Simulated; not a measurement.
**C2H8GaN: single points with varied inputs**

Aim: run C2H8GaN under a spread of inputs, and see what each costs and gives.

Program: an electronic-structure code, Gaussian basis. Level of theory: the settings change from run to run. These are calculated values, not measurements.

## Step 1: The relaxed structure

The structure was relaxed beforehand with PBE0-D4 in a triple-zeta def2 set.

12 atoms, charge 0, spin multiplicity 1.

Atoms are counted from 1 here; the program's logs count them from 0.

Bond lengths: C1–C2 1.509 Å, C1–H5 1.092 Å, C1–H6 1.096 Å, C1–H7 1.095 Å, C2–N3 1.477 Å, C2–Ga4 1.975 Å, C2–H8 1.091 Å, N3–H9 1.011 Å, N3–H10 1.013 Å, Ga4–H11 1.574 Å, Ga4–H12 1.576 Å. Angles: C2–C1–H5 110.6°, C2–C1–H6 111.1°, C2–C1–H7 111.5°, H5–C1–H6 108.5°, H5–C1–H7 107.2°, H6–C1–H7 107.7°, C1–C2–N3 110.1°, C1–C2–Ga4 119.5°, C1–C2–H8 110.5°, N3–C2–Ga4 93.8°, N3–C2–H8 107.1°, Ga4–C2–H8 114.0°, C2–N3–H9 115.6°, C2–N3–H10 114.7°, H9–N3–H10 111.2°, C2–Ga4–H11 119.5°, C2–Ga4–H12 116.5°, H11–Ga4–H12 120.9°.

## Step 2: SPW92/def2-SVP

Set apart from the defaults: density fitting with cc-pVTZ-jkfit, a grid of angular degree 47, high accuracy.

Input file in.yaml:

```yaml
crystal:
  periodic: [false, false, false]
  atoms:
    - {symbol: C, position_ang: [-1.106951, 0.972234, 0.457480]}
    - {symbol: C, position_ang: [0.057864, 0.438175, -0.338997]}
    - {symbol: N, position_ang: [1.233648, 0.264825, 0.537102]}
    - {symbol: Ga, position_ang: [0.053674, -1.447439, -0.925269]}
    - {symbol: H, position_ang: [-1.966365, 1.151714, -0.192210]}
    - {symbol: H, position_ang: [-0.845785, 1.911663, 0.957491]}
    - {symbol: H, position_ang: [-1.425209, 0.261949, 1.227448]}
    - {symbol: H, position_ang: [0.341793, 1.144971, -1.119677]}
    - {symbol: H, position_ang: [2.104322, 0.064229, 0.064401]}
    - {symbol: H, position_ang: [1.089957, -0.361357, 1.319680]}
    - {symbol: H, position_ang: [1.043726, -1.909220, -2.058073]}
    - {symbol: H, position_ang: [-0.580664, -2.491754, 0.070615]}
basis:
  gaussian: {orbitals: def2-SVP, fitting: {mean_field: cc-pVTZ-jkfit}, final_grid: {core_spheres: 20, valence_spheres: 16, degree: 47}}
hamiltonian: {xc: {name: SPW92}}
accuracy: high
output: {forces: true}
```

On the command line:

```
$ dft run in.yaml --threads 2 --pin off --events-out ev --progress --plain --max-ram 32768MiB --backend cpu
```

Log (excerpt; [...] marks lines left out):

```text
Functional definition: SPW92
  name "SPW92"
  cite "Dirac, Proc. Camb. Phil. Soc. 26, 376 (1930) doi:10.1017/S0305004100016108"
  cite "Slater, Phys. Rev. 81, 385 (1951) doi:10.1103/PhysRev.81.385"
  cite "Perdew & Wang, Phys. Rev. B 45, 13244 (1992) doi:10.1103/PhysRevB.45.13244"
[...]
684 factors; integrals over basis functions are off by at most 1.1e-1 eV
[...]
mean field -55946.39531615 eV, -2055.9921060399 hartree, gradient 3.7e-8 eV, S^2 0.000000; 0 other end points of the search recorded, 0 dependent functions left out
[...]
reference -55946.39532004 eV, -2055.9921061827 hartree; 29, 29 occupied and 85, 85 virtual orbitals, 684 factors
Total energy: -55946.39532004 eV, -2055.9921061827 hartree
Atom 0 at    -1.106951     0.972234     0.457480 Å, force     0.597652    -0.312745    -0.467687 eV/Å
Atom 1 at     0.057864     0.438175    -0.338997 Å, force     0.044010    -0.340493     0.828844 eV/Å
Atom 2 at     1.233648     0.264825     0.537102 Å, force    -0.920585     0.270721    -0.678680 eV/Å
Atom 3 at     0.053674    -1.447439    -0.925269 Å, force    -0.016221     0.297826     0.077599 eV/Å
Atom 4 at    -1.966365     1.151714    -0.192210 Å, force    -0.492056     0.086373    -0.347060 eV/Å
Atom 5 at    -0.845785     1.911663     0.957491 Å, force     0.164103     0.509869     0.279631 eV/Å
Atom 6 at    -1.425209     0.261949     1.227448 Å, force    -0.184199    -0.410466     0.427183 eV/Å
Atom 7 at     0.341793     1.144971    -1.119677 Å, force     0.155118     0.375690    -0.526072 eV/Å
Atom 8 at     2.104322     0.064229     0.064401 Å, force     0.702625    -0.075729    -0.351659 eV/Å
Atom 9 at     1.089957    -0.361357     1.319680 Å, force    -0.143180    -0.435215     0.665685 eV/Å
Atom 10 at     1.043726    -1.909220    -2.058073 Å, force     0.059833     0.013435     0.027432 eV/Å
Atom 11 at    -0.580664    -2.491754     0.070615 Å, force     0.032900     0.020733     0.064784 eV/Å
Dipole moment:     0.088500     0.192114     0.103939 e Å
```

It took 1.9 s on 2 threads of AMD EPYC 7R13, shared host.

Largest force 1.175 eV/Å, dipole 1.13 D.

## Step 3: PBE/def2-SVPD

Set apart from the defaults: multiplicity 3, a point charge of -1.00 e beside it, high accuracy.

Edit in.yaml of step 2 so:

```diff
@@ -16,4 +16,5 @@
 basis:
-  gaussian: {orbitals: def2-SVP, fitting: {mean_field: cc-pVTZ-jkfit}, final_grid: {core_spheres: 20, valence_spheres: 16, degree: 47}}
-hamiltonian: {xc: {name: SPW92}}
+  gaussian: {orbitals: def2-SVPD, point_charges: [{charge: -1.00, position_ang: [5.276, -0.307, 0.083]}]}
+magnetization: {spin_polarized: true, initial_magnetization: 2}
+hamiltonian: {xc: {name: PBE}}
 accuracy: high
```

Launched as before.

Log (excerpt; [...] marks lines left out):

```text
Functional definition: PBE
  name "PBE"
  cite "Perdew, Burke & Ernzerhof, Phys. Rev. Lett. 77, 3865 (1996) doi:10.1103/PhysRevLett.77.3865"
  parent pbe
[...]
3318 factors; integrals over basis functions are off by at most 4.4e-9 eV
[...]
mean field -56046.88204599 eV, -2059.6849252490 hartree, gradient 6.3e-8 eV, S^2 2.003935; 3 other end points of the search recorded, 0 dependent functions left out
[...]
reference -56046.88205335 eV, -2059.6849255196 hartree; 30, 28 occupied and 132, 134 virtual orbitals, 3318 factors
Total energy: -56046.88205335 eV, -2059.6849255196 hartree
Atom 0 at    -1.106951     0.972234     0.457480 Å, force    -0.435949    -0.615673    -0.251365 eV/Å
Atom 1 at     0.057864     0.438175    -0.338997 Å, force     2.365878     2.009703     3.043656 eV/Å
Atom 2 at     1.233648     0.264825     0.537102 Å, force    -1.444204     0.888945    -1.085239 eV/Å
Atom 3 at     0.053674    -1.447439    -0.925269 Å, force    -1.240007    -2.916961    -1.917060 eV/Å
Atom 4 at    -1.966365     1.151714    -0.192210 Å, force    -0.336432     0.040727    -0.263611 eV/Å
Atom 5 at    -0.845785     1.911663     0.957491 Å, force     0.241785     0.366509     0.085302 eV/Å
Atom 6 at    -1.425209     0.261949     1.227448 Å, force    -0.149463    -0.288822     0.325025 eV/Å
Atom 7 at     0.341793     1.144971    -1.119677 Å, force     0.158250    -0.139673    -0.843294 eV/Å
Atom 8 at     2.104322     0.064229     0.064401 Å, force     1.080160     0.006961    -0.241289 eV/Å
Atom 9 at     1.089957    -0.361357     1.319680 Å, force    -0.021839    -0.200581     0.667889 eV/Å
Atom 10 at     1.043726    -1.909220    -2.058073 Å, force     0.151845     0.432833     0.059486 eV/Å
Atom 11 at    -0.580664    -2.491754     0.070615 Å, force    -0.036337     0.329908     0.376424 eV/Å
Dipole moment:     0.853678     0.920416     0.718140 e Å
```

It took 21 s on 2 threads of AMD EPYC 7R13, shared host; peak memory 0.88 GiB.

Largest force 4.347 eV/Å, dipole 6.95 D, ⟨S²⟩ 2.004.

## Step 4: PBE-QIDH/def2-mTZVP

Edit in.yaml of step 3 so:

```diff
@@ -16,6 +16,3 @@
 basis:
-  gaussian: {orbitals: def2-SVPD, point_charges: [{charge: -1.00, position_ang: [5.276, -0.307, 0.083]}]}
-magnetization: {spin_polarized: true, initial_magnetization: 2}
-hamiltonian: {xc: {name: PBE}}
-accuracy: high
-output: {forces: true}
+  gaussian: {orbitals: def2-mTZVP}
+hamiltonian: {xc: {name: PBE-QIDH}}
```

Same command.

Log (excerpt; [...] marks lines left out):

```text
Functional definition: PBE-QIDH
  name "PBE-QIDH"
  cite "Brémond, Sancho-García, Pérez-Jiménez & Adamo, J. Chem. Phys. 141, 031101 (2014) doi:10.1063/1.4890314"
  cite "Perdew, Burke & Ernzerhof, Phys. Rev. Lett. 77, 3865 (1996) doi:10.1103/PhysRevLett.77.3865"
[...]
1130 factors; integrals over basis functions are off by at most 9.6e-4 eV
[...]
mean field -56043.18408200 eV, -2059.5490275789 hartree, gradient 8.2e-6 eV, S^2 0.000000; 0 other end points of the search recorded, 0 dependent functions left out
12 core orbitals not correlated: weight in the atoms' cores, before any rotation towards them, 1.000 or more for the frozen orbitals, at most 0.000 for the correlated occupied ones
reference -56043.18409616 eV, -2059.5490280993 hartree; 17, 17 occupied and 88, 88 virtual orbitals, 1130 factors
second order -19.97645854 eV of doubles, -0.00000000 eV of singles
Total energy: -56049.84291567 eV, -2059.7937352029 hartree
```

It took 3.6 s on 2 threads of AMD EPYC 7R13, shared host.

## Step 5: r2SCAN50/6-31G

Options: multiplicity 3, atoms shaken by 0.08 Å.

Input file in.yaml:

```yaml
crystal:
  periodic: [false, false, false]
  atoms:
    - {symbol: C, position_ang: [-1.105035, 0.960705, 0.529150]}
    - {symbol: C, position_ang: [-0.033942, 0.401741, -0.426956]}
    - {symbol: N, position_ang: [1.216256, 0.412492, 0.670174]}
    - {symbol: Ga, position_ang: [-0.034527, -1.412774, -0.899547]}
    - {symbol: H, position_ang: [-2.044811, 1.089825, -0.297587]}
    - {symbol: H, position_ang: [-0.850620, 1.988444, 1.012216]}
    - {symbol: H, position_ang: [-1.425462, 0.269916, 1.252489]}
    - {symbol: H, position_ang: [0.245418, 1.152835, -1.220518]}
    - {symbol: H, position_ang: [2.154969, -0.072540, 0.120137]}
    - {symbol: H, position_ang: [0.995860, -0.449871, 1.384445]}
    - {symbol: H, position_ang: [1.070045, -1.896229, -1.964968]}
    - {symbol: H, position_ang: [-0.641318, -2.497238, -0.007948]}
basis:
  gaussian: {orbitals: 6-31G}
magnetization: {spin_polarized: true, initial_magnetization: 2}
hamiltonian: {xc: {name: r2SCAN50}}
output: {forces: true}
```

Same command.

Log (excerpt; [...] marks lines left out):

```text
Functional definition: r2SCAN50
  name "r2SCAN50"
  cite "Bursch, Neugebauer, Ehlert & Grimme, J. Chem. Phys. 156, 134105 (2022) doi:10.1063/5.0086040"
  cite "Furness, Kaplan, Ning, Perdew & Sun, J. Phys. Chem. Lett. 11, 8208 (2020) doi:10.1021/acs.jpclett.0c02405"
  cite "Furness, Kaplan, Ning, Perdew & Sun, J. Phys. Chem. Lett. 11, 9248 (2020) doi:10.1021/acs.jpclett.0c03077"
  parent r2scan
[...]
892 factors; integrals over basis functions are off by at most 5.7e-4 eV
[...]
mean field -56050.67090241 eV, -2059.8241631544 hartree, gradient 6.1e-5 eV, S^2 2.020135; 2 other end points of the search recorded, 0 dependent functions left out
[...]
reference -56050.67091474 eV, -2059.8241636076 hartree; 30, 28 occupied and 42, 44 virtual orbitals, 892 factors
Total energy: -56050.67091474 eV, -2059.8241636076 hartree
[...]
Atom 2 at     1.216256     0.412492     0.670174 Å, force     1.948034    -6.015233    -2.522158 eV/Å
Atom 3 at    -0.034527    -1.412774    -0.899547 Å, force     0.492007    -3.427943    -1.953638 eV/Å
Atom 4 at    -2.044811     1.089825    -0.297587 Å, force     2.204039     0.073716     3.003055 eV/Å
Atom 5 at    -0.850620     1.988444     1.012216 Å, force    -0.483268    -2.092491    -1.274348 eV/Å
Atom 6 at    -1.425462     0.269916     1.252489 Å, force    -0.294379    -0.857355     0.921538 eV/Å
Atom 7 at     0.245418     1.152835    -1.220518 Å, force    -0.385205    -1.268142     0.727565 eV/Å
Atom 8 at     2.154969    -0.072540     0.120137 Å, force    -2.710623     2.329307     1.938866 eV/Å
Atom 9 at     0.995860    -0.449871     1.384445 Å, force     0.452198     2.988565    -1.275438 eV/Å
Atom 10 at     1.070045    -1.896229    -1.964968 Å, force    -0.396607     0.599741     0.260325 eV/Å
Atom 11 at    -0.641318    -2.497238    -0.007948 Å, force    -0.426778     0.129920     0.495341 eV/Å
Dipole moment:     0.270054     0.831846     0.584661 e Å
```

Run time: 7.5 s. Hardware: 2 threads of AMD EPYC 7R13, shared host.

Largest force 7.099 eV/Å, dipole 5.05 D, ⟨S²⟩ 2.020.

## Step 6: CAM-B3LYP/def2-TZVPP

Options: D3(BJ) dispersion, relativity set to none.

Input file in.yaml:

```yaml
crystal:
  periodic: [false, false, false]
  atoms:
    - {symbol: C, position_ang: [-1.106951, 0.972234, 0.457480]}
    - {symbol: C, position_ang: [0.057864, 0.438175, -0.338997]}
    - {symbol: N, position_ang: [1.233648, 0.264825, 0.537102]}
    - {symbol: Ga, position_ang: [0.053674, -1.447439, -0.925269]}
    - {symbol: H, position_ang: [-1.966365, 1.151714, -0.192210]}
    - {symbol: H, position_ang: [-0.845785, 1.911663, 0.957491]}
    - {symbol: H, position_ang: [-1.425209, 0.261949, 1.227448]}
    - {symbol: H, position_ang: [0.341793, 1.144971, -1.119677]}
    - {symbol: H, position_ang: [2.104322, 0.064229, 0.064401]}
    - {symbol: H, position_ang: [1.089957, -0.361357, 1.319680]}
    - {symbol: H, position_ang: [1.043726, -1.909220, -2.058073]}
    - {symbol: H, position_ang: [-0.580664, -2.491754, 0.070615]}
basis:
  gaussian: {orbitals: def2-TZVPP}
hamiltonian: {xc: {name: CAM-B3LYP}, dispersion: d3bj, pseudopotentials: {relativity: none}}
output: {forces: true}
```

Same command.

Log (excerpt; [...] marks lines left out):

```text
Functional definition: CAM-B3LYP
  name "CAM-B3LYP"
  cite "Yanai, Tew & Handy, Chem. Phys. Lett. 393, 51 (2004) doi:10.1016/j.cplett.2004.06.011"
  cite "Iikura, Tsuneda, Yanai & Hirao, J. Chem. Phys. 115, 3540 (2001) doi:10.1063/1.1383587"
  cite "Becke, Phys. Rev. A 38, 3098 (1988) doi:10.1103/PhysRevA.38.3098"
  cite "Lee, Yang & Parr, Phys. Rev. B 37, 785 (1988) doi:10.1103/PhysRevB.37.785"
  cite "Vosko, Wilk & Nusair, Can. J. Phys. 58, 1200 (1980) doi:10.1139/p80-159"
[...]
  # Exact exchange under (alpha + beta erf(omega r))/r, Becke's under what is left of 1/r.
[...]
1390 factors; their error is unknown
368 factors; integrals over basis functions are off by at most 8.9e-6 eV
[...]
mean field -56074.41391264 eV, -2060.6967026868 hartree, gradient 3.7e-5 eV, S^2 0.000000; 0 other end points of the search recorded, 0 dependent functions left out
[...]
Atom 2 at     1.233648     0.264825     0.537102 Å, force     0.128724    -0.072488     0.077748 eV/Å
Atom 3 at     0.053674    -1.447439    -0.925269 Å, force     0.023394    -0.078975    -0.002988 eV/Å
Atom 4 at    -1.966365     1.151714    -0.192210 Å, force     0.064970    -0.009571     0.059429 eV/Å
Atom 5 at    -0.845785     1.911663     0.957491 Å, force    -0.023367    -0.093154    -0.050535 eV/Å
Atom 6 at    -1.425209     0.261949     1.227448 Å, force     0.032387     0.063740    -0.061559 eV/Å
Atom 7 at     0.341793     1.144971    -1.119677 Å, force    -0.037529    -0.068818     0.088039 eV/Å
Atom 8 at     2.104322     0.064229     0.064401 Å, force    -0.042067     0.037606     0.056523 eV/Å
Atom 9 at     1.089957    -0.361357     1.319680 Å, force     0.030825     0.064325    -0.032802 eV/Å
Atom 10 at     1.043726    -1.909220    -2.058073 Å, force    -0.102616     0.036657     0.092380 eV/Å
Atom 11 at    -0.580664    -2.491754     0.070615 Å, force     0.044865     0.086514    -0.103831 eV/Å
Dipole moment:     0.013800     0.080385    -0.003676 e Å
```

Wall time 9 s (2 threads of AMD EPYC 7R13, shared host); peak memory 0.91 GiB.

Largest force 0.189 eV/Å, dipole 0.39 D.

(Part 1 of 2 ends here.)
